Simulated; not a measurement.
# Ta2H: further runs on a relaxed guess, part 4 of 4

The task, for Ta2H: see whether it has a gap, which orbitals make up the states near it and how charge is shared, tighten the relaxation, compute its phonons and see how the gap depends on the functional.

DFT PBE, scalar-relativistic, plane waves, PAW.

## Step 6: Changing settings: ecutwfc 58.8 Ry, mixing.algorithm msr1, mixing.beta 0.1

input.yaml

```yaml
crystal:
  lattice:
    - [1.7118332069, -2.3850048114, 0.0]
    - [1.7118332069, 2.3850048114, 0.0]
    - [0.0, 0.0, 4.7987835576]
  atoms:
    - { symbol: Ta, position: [0.0, 0.5, 0.2643391344] }
    - { symbol: Ta, position: [0.5, 0.0, 0.7356608656] }
    - { symbol: H, position: [0.0, 0.0, 0.0] }
basis:
  ecutwfc: "58.8 Ry"
kpoints:
  mp_grid: { grid: [16, 16, 10] }
hamiltonian:
  xc: r2scan
scf:
  occupations: { method: gaussian, width: 0.1 }
  mixing: { algorithm: msr1, beta: 0.1 }
output:
  forces: true
  eigenvalues: true
  stress: true
```

Started as:

```sh
$ dft run input.yaml --threads 1 --pin off --max-ram 2560MiB --backend cpu --events-out ev --progress --plain --runs-dir out
```

The program printed:

```text
Warning: RAYON_NUM_THREADS=1 ignored (pool sized by the plan → 1); use --threads N
Engine: dft, x86_64-unknown-linux-gnu
Pseudopotentials: kind: paw
Pseudopotential: Ta, paw, valence charge 13, recommended cutoff 500 eV (meta_gga), Ta.paw
Pseudopotential: H, paw, valence charge 1, recommended cutoff 500 eV (meta_gga), H.paw
Functional definition: r2SCAN
  parameter k0 = 0.174
  parameter k1 = 0.065
  parameter a1 = 4.9479
  exchange = r2scan_x(k0 = k0, k1 = k1, a1 = a1)
  correlation = r2scan_c
Crystal: 3 atoms, lattice volume = 39.184 Å³
Basis set: ecut = 800.0147556320471 eV, 1987 PW (Γ), exchange–correlation on 120×120×180 points (64 copies of the dense FFT grid, shifted against one another)
Bands: 18, of which v1, the nominal top of the filled ones, is band 14 counted from 1 (13 counted from 0)
Symmetry: 4 space group operations
Space group: C222 (ITA 21), of the structure as read, at distance tolerance 3.4e-5 Å
k-points: 438 of 2560 (time reversal used)
Non-local potential: Ta, projectors of the file, l = 0: 3, l = 1: 2, l = 2: 2, l = 3: 1
Non-local potential: H, projectors of the file, l = 0: 2, l = 1: 1
PAW form: soft (Blöchl's): semilocal exchange-correlation on the pseudo side does not see the compensation charge
PAW frozen core: Ta, regenerated for the run's functional (the file was generated under x = pbe(κ = 0.804, μ = 0.2195149727645171), c = pbe(β = 0.06672455060314922))
PAW one-centre angular grid: Ta, 590 points (default); XC on 160 Gauss nodes
PAW one-centre angular grid: H, 302 points (default); XC on 160 Gauss nodes
Initial density: superposition of atomic densities (neutral atoms: chi_scale 0, normalization atom), corrected by the library's trained network
Initial wavefunctions: pseudopotential atomic-orbital guess
Functional: x = r2scan, c = r2scan; τ floored in thin density (d = 2e-4 eV/Å³)
SCF iter   1: F=—  HF=-19905.118901 eV  |F-HF|=—  |Δ(HF+E_count)|=         —  Δρ=7.13e-3  dr2=1.01e-2  dr2_τ=3.79e-2  ethr=1.77e-3  ⟨swp⟩=5.8  Hψ=38100  notcnv=0
preconditioner: auto → none  [metal: Δε(μ)=0.003 eV  Ē_g=6.169 eV  σ=0.100 eV  W_gap=0.02  n_scr=6 (ndim 8)  ℏωp=19.7 eV  f_vac=0.000  D(μ)=1.43/eV (n_scr^D=6)  sad-step TF]
SCF iter   2: F=—  HF=-19905.155303 eV  |F-HF|=—  |Δ(HF+E_count)|=   3.64e-2  Δρ=7.18e-3  dr2=9.97e-3  dr2_τ=1.38e-3  ethr=3.74e-5  ⟨swp⟩=2.3  Hψ=17073  notcnv=0  defer=68
SCF iter   3: F=—  HF=-19905.157401 eV  |F-HF|=—  |Δ(HF+E_count)|=   2.10e-3  Δρ=3.68e-3  dr2=4.09e-3  dr2_τ=4.02e-4  ethr=3.69e-5  ⟨swp⟩=2.3  Hψ=11686  notcnv=0  defer=68
SCF iter   4: F=—  HF=-19905.157811 eV  |F-HF|=—  |Δ(HF+E_count)|=   4.10e-4  Δρ=1.70e-3  dr2=9.74e-4  dr2_τ=1.51e-4  ethr=1.52e-5  ⟨swp⟩=2.1  Hψ=11418  notcnv=0  defer=68
SCF iter   5: F=—  HF=-19905.157852 eV  |F-HF|=—  |Δ(HF+E_count)|=   4.14e-5  Δρ=6.85e-4  dr2=1.40e-4  dr2_τ=1.63e-5  ethr=3.61e-6  ⟨swp⟩=2.3  Hψ=10031  notcnv=0  defer=68
SCF iter   6: F=—  HF=-19905.157861 eV  |F-HF|=—  |Δ(HF+E_count)|=   9.02e-6  Δρ=2.25e-4  dr2=1.55e-5  dr2_τ=1.01e-6  ethr=5.20e-7  ⟨swp⟩=2.1  Hψ=10368  notcnv=0  defer=68
SCF iter   7: F=—  HF=-19905.157855 eV  |F-HF|=—  |Δ(HF+E_count)|=   6.54e-6  Δρ=2.16e-4  dr2=9.94e-6  dr2_τ=4.54e-7  ethr=5.74e-8  ⟨swp⟩=2.3  Hψ=10876  notcnv=0  defer=68
SCF iter   8: F=—  HF=-19905.157858 eV  |F-HF|=—  |Δ(HF+E_count)|=   3.44e-6  Δρ=8.61e-5  dr2=1.60e-6  dr2_τ=6.61e-8  ethr=3.68e-8  ⟨swp⟩=2.0  Hψ=8449  notcnv=0  defer=68
SCF iter   9: F=—  HF=-19905.157859 eV  |F-HF|=—  |Δ(HF+E_count)|=   7.03e-7  Δρ=2.43e-5  dr2=1.14e-7  dr2_τ=5.53e-9  ethr=5.94e-9  ⟨swp⟩=2.7  Hψ=12578  notcnv=0  defer=68
SCF iter  10: F=-19905.157859 eV  HF=-19905.157859 eV  |F-HF|=7.64e-11  |Δ(HF+E_count)|=   7.11e-8  Δρ=7.77e-7  dr2=1.94e-10  dr2_τ=1.85e-11  ethr=3.70e-10  ⟨swp⟩=5.7  Hψ=28735  notcnv=0
SCF 1 converged in 10 iterations: F = -19905.157859 eV  dr2 = 1.94e-10
SCF converged after 10 iterations
Free energy (F): -19905.157859 eV
Harris-Foulkes:  -19905.157859 eV  (|F-HF|=7.64e-11)
Internal energy: -19905.150803 eV  (E = F + TS)
E sigma→0 (E₀):  -19905.154331 eV
Entropy (-TS):   -0.007057 eV (-2.352 meV/atom)
Fermi energy:    17.382680 eV
--- Per-component energies (eV) ---
  E_band       = -261.370478
  E_kinetic    = 747.717820
  E_local      = -1163.882650  (includes V_loc(G=0)·N_el)
  E_nonlocal   = 30.341508
  E_hartree    = 400.289682
  E_xc         = -418.421415
  E_vxc        = -457.459318  (∫ρ·V_xc dr)
  E_paw        = -16846.419424  (= ΣΔE_a)
  E_vpaw       = -241.635778  (= ΣTr[D̂ρ^β])
  E_aug_tail   = 0.000006  (compensation charges beyond the density's cutoff)
  E_vtau       = 22.968723  (kinetic-family band-sum trace: ∫τ·v_τ [+ j·A + Jᵃ·Aᵃ] dr)
  E_ewald      = -2653.263768
  E_core_change = -1.512561  (= ΣΔE_core)
  E_smearing   = -0.007057  (= −TS)
  E_closure    = 0.000000  (closes the sum)
  Σ components = -19905.157859   (vs F -19905.157859, Δ=0.00e0)
--- Forces (eV/Å), atoms counted from 1 ---
  atom   1  Ta    -0.00000000     0.00000000    -0.04084822
  atom   2  Ta    -0.00000000     0.00000000     0.04084822
  atom   3  H      0.00000000     0.00000000     0.00000000
  max |Σ_I F_I| component: 6.94e-18 eV/Å
--- Stress (GPa, compression-positive) ---
       -2.081277       0.000000       0.000000
        0.000000      -3.107436       0.000000
        0.000000       0.000000      -3.315242
  P = ⅓ Tr σ = -2.8347 GPa (-28.347 kbar)
--- Band table (eV; the first three rows and the last of 438) ---
  k-point 0: bands = ["-51.8619", "-51.7646", "-18.2620", "-17.5579", "-17.2642", "-17.2607", "-17.2352", "-17.2021", "7.2282", "12.8088", "14.1651", "16.5982", "17.7418", "17.7489", "18.2122", "20.7926", "21.1456", "21.2914"]
  k-point 1: bands = ["-51.8599", "-51.7666", "-18.2402", "-17.5512", "-17.2859", "-17.2660", "-17.2355", "-17.2072", "7.3152", "12.7053", "14.2387", "16.4910", "17.6866", "17.8428", "18.2086", "20.7958", "21.1291", "21.2166"]
  k-point 2: bands = ["-51.8543", "-51.7723", "-18.1771", "-17.5321", "-17.3579", "-17.2733", "-17.2365", "-17.2192", "7.5630", "12.4011", "14.4417", "16.2946", "17.4865", "18.1429", "18.1646", "20.8089", "20.8823", "21.2120"]
  k-point 437: bands = ["-51.7487", "-51.7178", "-18.1164", "-18.0478", "-17.8130", "-17.7059", "-17.6692", "-17.5177", "10.5736", "14.3038", "14.3465", "15.2726", "17.7315", "17.7390", "18.2536", "19.0914", "23.5425", "23.9408"]
```

Run time: 2.3 min. Hardware: 1 thread of Intel Xeon Platinum 8259CL at 2.50GHz (Skylake/Cascade Lake), shared host; peak memory 1.1 GiB.

| run | ending | energy change | pressure (GPa) | gap (eV) | force (eV/Å) | cycles | time |
| --- | --- | --- | --- | --- | --- | --- | --- |
| step 5 | converged | 0 | -2.8 | 0.00 | 0.04 | 7 | 4.3 min |
| variant | converged | -2.7 meV/atom | -2.8 | 0.00 | 0.04 | 10 | 2.3 min |

Changing the cutoff and mixing moves the energy by -2.7 meV/atom. More plane waves (800.015 against 500 eV) lower the energy, so the reference carries about that much basis error.

## Step 7: The levels side by side

```csv
level,gap (eV),pressure (GPa),CPU time,against the first
PBE,0.00,0.0,2.5 min,× 1
r2SCAN,0.00,-2.8,4.3 min,× 1.7
```

All at the geometry relaxed with the first.

## Step 8: What came out

What follows sums up all 4 parts.

| quantity | value |
| --- | --- |
| gap | none (metal) |
| states at the Fermi level | 1.58 per eV per cell |
| Bader charges | Ta +0.34, H -0.69 e |
| optical modes at Γ | 113 to 1399 cm⁻¹ |
| gap (r2SCAN) | none (metal) |
| states at the Fermi level (r2SCAN) | 1.47 per eV per cell |
| Bader charges (r2SCAN) | Ta +0.37, H -0.73 e |

In words: It comes out metallic. Of the projected weight within 0.25 eV of the Fermi level, the largest part is Ta 5d (94 %). Charge transfer between the atoms is moderate (Bader charges up to 0.7 e). All optical modes at Γ are real, so no distortion that keeps the cell lowers the energy to second order; that says nothing of other wave vectors. All levels find a metal. At this fixed cell r2SCAN gives -2.8 GPa, so it would relax to a smaller volume. Spin-orbit coupling is left out, which matters for the bands of Ta. For a metal these values are sensitive to the k mesh.
